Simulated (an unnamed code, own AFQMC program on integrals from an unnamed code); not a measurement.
# AlGaH2 (triplet): quantum Monte Carlo beside coupled cluster at scale of all distances = 1.760, cc-pVDZ, part 2 of 2

unnamed code, Gaussian basis, and an in-house AFQMC program on its integrals; all values are calculated; cc-pVDZ, frozen cores. Earlier steps stand in the parts before.

### 12 CCSD(T) on ROHF

File in.yaml:

```yaml
crystal:
  periodic: [false, false, false]
  atoms:
    - {symbol: Al, position_ang: [0.000000, 0.000000, 3.201435]}
    - {symbol: Ga, position_ang: [0.000000, 0.000000, -1.170058]}
    - {symbol: H, position_ang: [0.000000, 2.476767, -2.380938]}
    - {symbol: H, position_ang: [0.000000, -2.476767, -2.380938]}
basis:
  gaussian: {orbitals: cc-pVDZ}
magnetization: {spin_polarized: false, initial_magnetization: 2}
correlation: {method: ccsd_t, electrons: outside_noble_gas, hamiltonian_folder: ham}
```

Run with:

```
dft run in.yaml --threads 1 --pin off --events-out ev --progress --plain --max-ram 1382MiB
```

What it wrote, shortened:

```text
Functional definition: HF
  name "HF"
  cite "Fock, Z. Phys. 61, 126 (1930) doi:10.1007/BF01340294"
  parent pbe
[...]
590 factors; integrals over basis functions are off by at most 7.0e-4 eV
[...]
mean field -58941.59476258 eV, -2166.0636554769 hartree, gradient 2.6e-6 eV, S^2 2.000000; 32 other end points of the search recorded, 0 dependent functions left out
[...]
determinant -58941.59476258 eV, -2166.0636554769 hartree, with singles and doubles -58945.28234265 eV, -2166.1991715450 hartree
determinant -58941.50041238 eV, -2166.0601881711 hartree, with singles and doubles -58945.21165926 eV, -2166.1965739782 hartree
determinant -58941.47167573 eV, -2166.0591321187 hartree, with singles and doubles -58945.18300601 eV, -2166.1955209908 hartree
determinant -58940.81765215 eV, -2166.0350971953 hartree, with singles and doubles -58945.37839907 eV, -2166.2027015532 hartree
[...]
determinant -58940.48784837 eV, -2166.0229771301 hartree, with singles and doubles -58945.36046458 eV, -2166.2020424730 hartree
determinant -58940.48784837 eV, -2166.0229771301 hartree, with singles and doubles -58945.36659342 eV, -2166.2022677037 hartree
unrestricted determinant -58942.20936851 eV, -2166.0862418284 hartree, S^2 2.5598
19 core orbitals not correlated: weight in the atoms' cores, before any rotation towards them, 1.000 or more for the frozen orbitals, at most 0.000 for the correlated occupied ones
reference -58940.81765215 eV, -2166.0350971952 hartree; 5, 3 occupied and 31, 33 virtual orbitals, 590 factors
second order -2.82970537 eV of doubles, -0.37558994 eV of singles
cycle   1  -3.45024468 eV  change    -1.0e0 eV  update   1.2e-1
[...]
cycle  18  -4.54104939 eV  change   -1.3e-6 eV  update   1.4e-6
perturbative correction -0.14876606 eV, -0.0054670518 hartree
WARN: these amplitudes may be one of several solutions (largest doubles amplitude 0.19, level shift 4.81 eV)
Total energy: -58945.50746760 eV, -2166.2074447342 hartree
```

Wall time 64 s (1 thread of Arm Neoverse N1, shared host).

From the report: correlation -4.6898 eV; T1 0.069; largest double amplitude 0.19. The report flags that the cluster equations may have other roots.

This run also writes the integrals to the folder ham.

### 13 CCSDT(Q) on ROHF

Edit in.yaml of step 12 so:

```diff
@@ -10,2 +10,2 @@
 magnetization: {spin_polarized: false, initial_magnetization: 2}
-correlation: {method: ccsd_t, electrons: outside_noble_gas, hamiltonian_folder: ham}
+correlation: {method: ccsdt_q, electrons: outside_noble_gas}
```

Launched as before.

What it wrote:

```text
Functional definition: HF
  name "HF"
  cite "Fock, Z. Phys. 61, 126 (1930) doi:10.1007/BF01340294"
  parent pbe
  exchange = exact_x
  correlation = 0
1035 factors; integrals over basis functions are off by at most 1.6e-7 eV
mean field evaluation 1: about -58939.7824 eV, gradient 6.5e0 eV
mean field evaluation 2: about -58939.7917 eV, gradient 6.5e0 eV
mean field evaluation 4: about -58940.7826 eV, gradient 1.1e0 eV
mean field evaluation 8: about -58940.8167 eV, gradient 1.2e-1 eV
mean field evaluation 16: about -58940.8177 eV, gradient 5.4e-3 eV
mean field evaluation 32: about -58941.5920 eV, gradient 2.1e-1 eV
mean field evaluation 64: about -58940.8069 eV, gradient 2.9e-2 eV
mean field evaluation 96: about -58940.6397 eV, gradient 1.7e0 eV
mean field evaluation 128: about -58941.5200 eV, gradient 4.3e-1 eV
mean field evaluation 160: about -58941.5261 eV, gradient 4.4e-1 eV
mean field evaluation 192: about -58941.5228 eV, gradient 9.0e-1 eV
mean field evaluation 224: about -58941.5080 eV, gradient 1.3e-1 eV
mean field evaluation 256: about -58939.6305 eV, gradient 7.2e-1 eV
mean field evaluation 288: about -58932.2961 eV, gradient 2.4e1 eV
mean field evaluation 320: about -58939.1263 eV, gradient 9.1e0 eV
mean field evaluation 352: about -58941.5948 eV, gradient 5.9e-4 eV
mean field evaluation 384: about -58939.2266 eV, gradient 8.2e-1 eV
mean field evaluation 416: about -58941.4719 eV, gradient 2.6e-2 eV
mean field evaluation 448: about -58941.5004 eV, gradient 8.3e-4 eV
mean field evaluation 480: about -58938.8662 eV, gradient 4.7e0 eV
mean field evaluation 512: about -58935.4498 eV, gradient 2.9e-1 eV
mean field evaluation 544: about -58939.5371 eV, gradient 1.1e-1 eV
mean field evaluation 576: about -58938.6060 eV, gradient 1.3e-3 eV
mean field evaluation 608: about -58940.6154 eV, gradient 2.2e0 eV
mean field evaluation 640: about -58939.6372 eV, gradient 1.8e-3 eV
mean field evaluation 672: about -58940.2879 eV, gradient 4.1e0 eV
mean field evaluation 704: about -58939.6463 eV, gradient 3.5e-1 eV
mean field evaluation 736: about -58937.6360 eV, gradient 2.7e-3 eV
mean field evaluation 768: about -58938.4020 eV, gradient 1.4e0 eV
mean field evaluation 800: about -58937.0575 eV, gradient 2.4e-1 eV
mean field evaluation 832: about -58940.6724 eV, gradient 1.5e-2 eV
mean field evaluation 864: about -58938.3553 eV, gradient 7.2e-3 eV
mean field evaluation 896: about -58939.6372 eV, gradient 2.0e-3 eV
mean field evaluation 928: about -58939.6538 eV, gradient 3.8e-3 eV
mean field evaluation 960: about -58937.7046 eV, gradient 5.7e-1 eV
mean field evaluation 992: about -58940.3652 eV, gradient 3.3e0 eV
mean field evaluation 1024: about -58937.6613 eV, gradient 8.1e-3 eV
mean field evaluation 1056: about -58938.0074 eV, gradient 7.8e0 eV
mean field evaluation 1088: about -58937.0624 eV, gradient 1.6e-1 eV
mean field evaluation 1120: about -58938.3552 eV, gradient 2.8e-2 eV
mean field evaluation 1152: about -58940.6608 eV, gradient 1.1e-1 eV
mean field evaluation 1184: about -58937.6600 eV, gradient 3.4e-1 eV
mean field evaluation 1216: about -58940.6969 eV, gradient 8.9e-3 eV
mean field evaluation 1248: about -58939.6372 eV, gradient 2.6e-4 eV
mean field evaluation 1280: about -58939.7754 eV, gradient 8.0e-2 eV
mean field evaluation 1312: about -58938.1228 eV, gradient 5.6e0 eV
mean field evaluation 1344: about -58940.8506 eV, gradient 6.6e0 eV
mean field evaluation 1376: about -58941.4981 eV, gradient 3.0e-1 eV
mean field evaluation 1408: about -58941.5947 eV, gradient 2.0e-2 eV
mean field evaluation 1440: about -58939.2417 eV, gradient 7.8e-4 eV
mean field evaluation 1472: about -58938.3686 eV, gradient 2.2e0 eV
mean field evaluation 1504: about -58938.4202 eV, gradient 2.7e0 eV
mean field evaluation 1536: about -58941.4729 eV, gradient 2.8e-2 eV
mean field evaluation 1568: about -58935.5772 eV, gradient 2.0e-1 eV
mean field evaluation 1600: about -58939.2355 eV, gradient 5.6e-1 eV
mean field evaluation 1632: about -58940.4287 eV, gradient 6.9e-1 eV
mean field evaluation 1664: about -58938.5854 eV, gradient 7.7e-2 eV
mean field -58941.59477331 eV, -2166.0636558711 hartree, gradient 2.8e-6 eV, S^2 2.000000; 31 other end points of the search recorded, 0 dependent functions left out
mean field evaluation 1696: about -58941.0708 eV, gradient 4.8e0 eV
mean field evaluation 1728: about -58941.7164 eV, gradient 2.7e0 eV
mean field evaluation 1760: about -58942.2031 eV, gradient 3.3e-1 eV
mean field evaluation 1792: about -58942.1139 eV, gradient 4.2e-1 eV
mean field evaluation 1824: about -58942.1892 eV, gradient 3.6e-1 eV
mean field evaluation 1856: about -58942.1466 eV, gradient 1.4e-3 eV
mean field evaluation 1888: about -58941.8906 eV, gradient 9.7e-1 eV
mean field evaluation 1920: about -58940.7919 eV, gradient 3.7e0 eV
mean field evaluation 1952: about -58942.1171 eV, gradient 1.7e-4 eV
mean field evaluation 1984: about -58941.6459 eV, gradient 1.9e-4 eV
mean field evaluation 2016: about -58941.6442 eV, gradient 2.1e-1 eV
determinant -58941.59477331 eV, -2166.0636558711 hartree, with singles and doubles -58945.28236969 eV, -2166.1991725388 hartree
determinant -58941.50042760 eV, -2166.0601887303 hartree, with singles and doubles -58945.21169348 eV, -2166.1965752358 hartree
determinant -58941.47169037 eV, -2166.0591326568 hartree, with singles and doubles -58945.18303961 eV, -2166.1955222254 hartree
determinant -58940.81766448 eV, -2166.0350976486 hartree, with singles and doubles -58945.37843335 eV, -2166.2027028132 hartree
determinant -58940.69685669 eV, -2166.0306580441 hartree, with singles and doubles -58945.29652572 eV, -2166.1996927632 hartree
determinant -58940.67238829 eV, -2166.0297588470 hartree, with singles and doubles -58945.26946888 eV, -2166.1986984427 hartree
determinant -58940.61214064 eV, -2166.0275447866 hartree, with singles and doubles -58944.31069961 eV, -2166.1634643218 hartree
determinant -58940.44105277 eV, -2166.0212574236 hartree, with singles and doubles -58944.83898056 eV, -2166.1828782888 hartree
determinant -58939.77561910 eV, -2165.9968031873 hartree, with singles and doubles -58944.56668858 eV, -2166.1728717431 hartree
determinant -58939.65378784 eV, -2165.9923259710 hartree, with singles and doubles -58944.52931962 eV, -2166.1714984592 hartree
determinant -58939.63718362 eV, -2165.9917157771 hartree, with singles and doubles -58944.51987448 eV, -2166.1711513564 hartree
determinant -58939.53735470 eV, -2165.9880471319 hartree, with singles and doubles -58943.74315025 eV, -2166.1426072676 hartree
determinant -58939.24165192 eV, -2165.9771802551 hartree, with singles and doubles -58943.13444903 eV, -2166.1202379104 hartree
determinant -58938.60595565 eV, -2165.9538188483 hartree, with singles and doubles -58942.64551436 eV, -2166.1022698926 hartree
determinant -58938.42712741 eV, -2165.9472470314 hartree, with singles and doubles -58942.93644973 eV, -2166.1129615701 hartree
determinant -58938.35526769 eV, -2165.9446062355 hartree, with singles and doubles -58942.59970471 eV, -2166.1005864191 hartree
determinant -58941.59477331 eV, -2166.0636558711 hartree, with singles and doubles -58945.33094400 eV, -2166.2009576117 hartree
determinant -58941.50042760 eV, -2166.0601887303 hartree, with singles and doubles -58945.25395430 eV, -2166.1981282924 hartree
determinant -58941.47169037 eV, -2166.0591326568 hartree, with singles and doubles -58945.22577577 eV, -2166.1970927506 hartree
determinant -58940.81766448 eV, -2166.0350976486 hartree, with singles and doubles -58945.35873374 eV, -2166.2019788656 hartree
determinant -58940.69685669 eV, -2166.0306580441 hartree, with singles and doubles -58945.27913882 eV, -2166.1990538065 hartree
determinant -58940.67238829 eV, -2166.0297588470 hartree, with singles and doubles -58945.25308714 eV, -2166.1980964247 hartree
determinant -58940.44105277 eV, -2166.0212574236 hartree, with singles and doubles -58945.36007879 eV, -2166.2020282953 hartree
determinant -58940.48786358 eV, -2166.0229776888 hartree, with singles and doubles -58945.36049494 eV, -2166.2020435888 hartree
determinant -58940.48786358 eV, -2166.0229776888 hartree, with singles and doubles -58945.36662695 eV, -2166.2022689360 hartree
unrestricted determinant -58942.20938144 eV, -2166.0862423034 hartree, S^2 2.5598
19 core orbitals not correlated: weight in the atoms' cores, before any rotation towards them, 1.000 or more for the frozen orbitals, at most 0.000 for the correlated occupied ones
reference -58940.81766448 eV, -2166.0350976486 hartree; 5, 3 occupied and 31, 33 virtual orbitals, 1035 factors
second order -2.82976017 eV of doubles, -0.37558918 eV of singles
cycle   1  -3.45028408 eV  change    -1.0e0 eV  update   1.3e-1
cycle   2  -3.95144821 eV  change   -5.0e-1 eV  update   7.7e-2
cycle   3  -4.22828210 eV  change   -2.8e-1 eV  update   5.2e-2
cycle   4  -4.69938759 eV  change   -4.7e-1 eV  update   3.7e-2
cycle   5  -4.68527005 eV  change    1.4e-2 eV  update   1.4e-2
cycle   6  -4.75893992 eV  change   -7.4e-2 eV  update   8.1e-3
cycle   7  -4.73871614 eV  change    2.0e-2 eV  update   5.9e-3
cycle   8  -4.73338404 eV  change    5.3e-3 eV  update   3.6e-3
cycle   9  -4.75062944 eV  change   -1.7e-2 eV  update   1.9e-3
cycle  10  -4.74404466 eV  change    6.6e-3 eV  update   1.2e-3
cycle  11  -4.74304133 eV  change    1.0e-3 eV  update   7.7e-4
cycle  12  -4.74460683 eV  change   -1.6e-3 eV  update   6.6e-4
cycle  13  -4.74478637 eV  change   -1.8e-4 eV  update   5.3e-4
cycle  14  -4.74487315 eV  change   -8.7e-5 eV  update   3.9e-4
cycle  15  -4.74508460 eV  change   -2.1e-4 eV  update   2.9e-4
cycle  16  -4.74504743 eV  change    3.7e-5 eV  update   2.2e-4
cycle  17  -4.74514650 eV  change   -9.9e-5 eV  update   1.6e-4
cycle  18  -4.74526238 eV  change   -1.2e-4 eV  update   1.3e-4
cycle  19  -4.74528922 eV  change   -2.7e-5 eV  update   8.8e-5
cycle  20  -4.74512720 eV  change    1.6e-4 eV  update   5.6e-5
cycle  21  -4.74508385 eV  change    4.3e-5 eV  update   3.0e-5
cycle  22  -4.74512597 eV  change   -4.2e-5 eV  update   2.1e-5
cycle  23  -4.74516384 eV  change   -3.8e-5 eV  update   1.2e-5
cycle  24  -4.74516691 eV  change   -3.1e-6 eV  update   7.6e-6
cycle  25  -4.74516046 eV  change    6.4e-6 eV  update   5.5e-6
cycle  26  -4.74515754 eV  change    2.9e-6 eV  update   4.2e-6
cycle  27  -4.74516030 eV  change   -2.8e-6 eV  update   3.1e-6
cycle  28  -4.74516194 eV  change   -1.6e-6 eV  update   2.0e-6
cycle  29  -4.74516213 eV  change   -1.9e-7 eV  update   1.3e-6
cycle  30  -4.74516178 eV  change    3.4e-7 eV  update   8.3e-7
cycle  31  -4.74516200 eV  change   -2.2e-7 eV  update   5.9e-7
cycle  32  -4.74516229 eV  change   -2.8e-7 eV  update   3.9e-7
cycle  33  -4.74516224 eV  change    4.9e-8 eV  update   3.0e-7
perturbative correction -0.00539265 eV, -0.0001981763 hartree
WARN: these amplitudes may be one of several solutions (largest doubles amplitude 0.22, level shift 4.81 eV)
Total energy: -58945.56821937 eV, -2166.2096773208 hartree
```

Wall time 2.1 min (1 thread of Arm Neoverse N1, shared host); peak memory 0.29 GiB.

From the report: correlation -4.7506 eV; T1 0.066; largest double amplitude 0.22. The report flags that the cluster equations may have other roots.

### 14 Phaseless AFQMC, CISD trial on ROHF

It reads the integrals that the CCSD(T) run on this determinant wrote.

Run with:

```
afqmc ham --method phaseless --trial cisd --walkers 60 --populations 1 --least-time 40 --time-step 0.005 --steps-per-block 50 --equilibration-blocks 40 --max-blocks 300 --target-error 0.00068 --factor-cut 1e-05 --start spin_pure --seed 4072 --release-times 0.24,0.51,0.99,1.62,2.4 --release-step 0.03 --release-every 4 --taylor-order 6
```

What it wrote:

```text
orbitals 36  electrons 5 3  factors 228 of 590
reference energy -2166.03509720 Eh
CCSD correlation -0.16688051 Eh in 18 cycles, weight of the determinant in the CISD state 0.7540
energy of the start -2166.201978 Eh
 block  time / (1/Eh)  mean weight  energy / Eh
     1     0.250  0.9992  -2166.198960
     2     0.500  0.9991  -2166.198278
     3     0.750  1.0005  -2166.198000
     4     1.000  0.9999  -2166.198837
     5     1.250  0.9992  -2166.198695
     6     1.500  1.0004  -2166.199518
     7     1.750  0.9991  -2166.199482
     8     2.000  1.0004  -2166.200752
     9     2.250  1.0000  -2166.202390
    10     2.500  1.0009  -2166.202732
    11     2.750  0.9994  -2166.204761
    16     4.000  1.0005  -2166.203309
    21     5.250  0.9992  -2166.205576
    26     6.500  0.9984  -2166.204715
    31     7.750  1.0005  -2166.206244
    36     9.000  1.0006  -2166.203313
    41    10.250  1.0006  -2166.209106
    46    11.500  1.0004  -2166.206152
    51    12.750  0.9985  -2166.208242
    56    14.000  1.0009  -2166.207368
    61    15.250  0.9993  -2166.205665
    66    16.500  0.9999  -2166.208912
    71    17.750  1.0007  -2166.202221
    76    19.000  0.9984  -2166.202068
    81    20.250  1.0001  -2166.208124
    86    21.500  0.9996  -2166.201031
    91    22.750  0.9982  -2166.210279
    96    24.000  1.0000  -2166.205520
   101    25.250  1.0010  -2166.205620
   106    26.500  1.0023  -2166.201088
   111    27.750  1.0004  -2166.203026
   116    29.000  1.0002  -2166.202858
   121    30.250  1.0003  -2166.205903
   126    31.500  1.0001  -2166.204481
   131    32.750  0.9992  -2166.202666
   136    34.000  0.9987  -2166.208476
   141    35.250  1.0005  -2166.205199
   146    36.500  0.9991  -2166.203182
   151    37.750  1.0007  -2166.203591
   156    39.000  0.9993  -2166.201460
   161    40.250  1.0007  -2166.206218
   166    41.500  1.0003  -2166.202929
   171    42.750  1.0007  -2166.204052
   176    44.000  1.0012  -2166.208224
   181    45.250  0.9985  -2166.203993
   186    46.500  1.0017  -2166.209398
   191    47.750  0.9993  -2166.206598
   196    49.000  0.9997  -2166.212809
blocks merged  error / Eh  count
     1  0.000238  160
     2  0.000259  80
     4  0.000300  40
     8  0.000348  20
    16  0.000415  10
released: time / (1/Eh)  energy / Eh  error  mean overlap
  0.24  -2166.206363  0.000771  1.0072
  0.51  -2166.205778  0.000637  1.0207
  0.99  -2166.206523  0.000562  1.0072
  1.62  -2166.207054  0.000472  1.0309
  2.40  -2166.207750  0.000673  1.0350
energy -2166.205356 +/- 0.000348 Eh
```

Hardware: 1 thread of Arm Neoverse N1, shared host.

Energy -58945.4506 ± 0.0095 eV. Caveats: constraint bias not in the error; other roots.

### 15 Phaseless AFQMC, single-determinant trial on ROHF

It reads the integrals that the CCSD(T) run on this determinant wrote.

Run with:

```
afqmc ham --method phaseless --trial hf --walkers 120 --populations 1 --least-time 40 --time-step 0.005 --steps-per-block 20 --equilibration-blocks 160 --max-blocks 600 --target-error 0.00204 --factor-cut 1e-05 --start spin_pure --seed 8653 --taylor-order 6
```

What it wrote:

```text
orbitals 36  electrons 5 3  factors 228 of 590
reference energy -2166.03509720 Eh
CCSD correlation -0.16688051 Eh in 18 cycles, weight of the determinant in the CISD state 0.7540
energy of the start -2166.035097 Eh
 block  time / (1/Eh)  mean weight  energy / Eh
     1     0.100  0.9999  -2166.049394
     2     0.200  1.0002  -2166.062386
     3     0.300  1.0011  -2166.073920
     4     0.400  1.0002  -2166.084873
     5     0.500  0.9995  -2166.092673
     6     0.600  1.0005  -2166.095245
     7     0.700  1.0006  -2166.103090
     8     0.800  1.0006  -2166.113155
     9     0.900  0.9999  -2166.117736
    10     1.000  1.0016  -2166.119923
    15     1.500  1.0007  -2166.139602
    29     2.900  0.9991  -2166.169370
    43     4.300  1.0003  -2166.169986
    57     5.700  0.9996  -2166.165708
    71     7.100  0.9999  -2166.196135
    85     8.500  1.0002  -2166.177297
    99     9.900  0.9996  -2166.171468
   113    11.300  1.0003  -2166.205516
   127    12.700  1.0000  -2166.202967
   141    14.100  0.9987  -2166.184470
   155    15.500  1.0015  -2166.221520
   169    16.900  0.9998  -2166.188492
   183    18.300  1.0008  -2166.205982
   197    19.700  1.0007  -2166.188720
   211    21.100  0.9994  -2166.172989
   225    22.500  1.0005  -2166.174417
   239    23.900  1.0002  -2166.195477
   253    25.300  1.0009  -2166.187054
   267    26.700  1.0006  -2166.177133
   281    28.100  0.9998  -2166.175165
   295    29.500  1.0000  -2166.181581
   309    30.900  0.9999  -2166.188995
   323    32.300  1.0015  -2166.196769
   337    33.700  0.9994  -2166.179381
   351    35.100  0.9990  -2166.167841
   365    36.500  1.0003  -2166.185531
   379    37.900  1.0000  -2166.179841
   393    39.300  1.0002  -2166.173182
   407    40.700  1.0010  -2166.174144
   421    42.100  1.0021  -2166.189678
   435    43.500  0.9982  -2166.187399
   449    44.900  1.0019  -2166.197228
   463    46.300  0.9983  -2166.195134
   477    47.700  0.9992  -2166.187860
   491    49.100  1.0006  -2166.171705
   505    50.500  1.0004  -2166.181925
   519    51.900  1.0000  -2166.164189
   533    53.300  1.0013  -2166.170776
   547    54.700  1.0010  -2166.165797
blocks merged  error / Eh  count
     1  0.000615  400
     2  0.000834  200
     4  0.001114  100
     8  0.001452  50
    16  0.001945  25
    32  0.002412  12
energy -2166.181186 +/- 0.001945 Eh
```

Energy -58944.7929 ± 0.0529 eV. The run doesn't count as converged. Caveats: constraint bias not in the error; error not settled; other roots. The error still grows with block length (0.0395 to 0.0656 eV), so the bar may be too small.

### 16 All levels side by side

On the UHF determinant, counted from CCSDT(Q) (a yardstick, not exact):

| level | energy (eV) | from CCSDT(Q) (kJ/mol) | statistical error (kJ/mol) |
| --- | --- | --- | --- |
| HF | -58942.2094 | +324.1 |  |
| MP2 | -58944.1430 | +137.5 |  |
| CCSD | -58945.4017 | +16.0 |  |
| CCSD(T) | -58945.4971 | +6.8 |  |
| CCSDT(Q) | -58945.5680 | 0.0 |  |
| Phaseless AFQMC, CISD trial, step 0.005, 60 walkers | -58945.5051 | +6.1 | 1.0 |

On the ROHF determinant, counted from CCSDT(Q) (a yardstick, not exact):

| level | energy (eV) | from CCSDT(Q) (kJ/mol) | statistical error (kJ/mol) |
| --- | --- | --- | --- |
| HF | -58940.8177 | +458.4 |  |
| MP2 | -58944.0229 | +149.1 |  |
| CCSD | -58945.3587 | +20.2 |  |
| CCSD(T) | -58945.5075 | +5.9 |  |
| CCSDT(Q) | -58945.5682 | 0.0 |  |
| Phaseless AFQMC, CISD trial, step 0.005, 60 walkers | -58945.4506 | +11.3 | 0.9 |

The functionals' totals stand on their own zeros and serve differences with other points: PBE -58988.194 eV; r2SCAN -58998.449 eV; PBE0 -58989.620 eV; B3LYP -59002.120 eV; wB97M-V -58995.963 eV; B2PLYP -58985.051 eV.

### 17 Summary of results

This closing draws on all 2 parts.

| quantity | value |
| --- | --- |
| CCSD(T) on UHF from CCSDT(Q) | +6.8 kJ/mol |
| Phaseless AFQMC, CISD trial on UHF from CCSDT(Q) | +6.1 ± 1.0 kJ/mol |
| CCSD(T) on ROHF from CCSDT(Q) | +5.9 kJ/mol |
| Phaseless AFQMC, CISD trial on ROHF from CCSDT(Q) | +11.3 ± 0.9 kJ/mol |

**Reading.** On UHF the phaseless walk with the CISD trial lies +6.1 kJ/mol from CCSDT(Q), 6 times its error bar. On ROHF the phaseless walk with the CISD trial lies +11.3 kJ/mol from CCSDT(Q), 12 times its error bar. Error bars are statistical and leave out the constraint, the time step and what remains of the start.
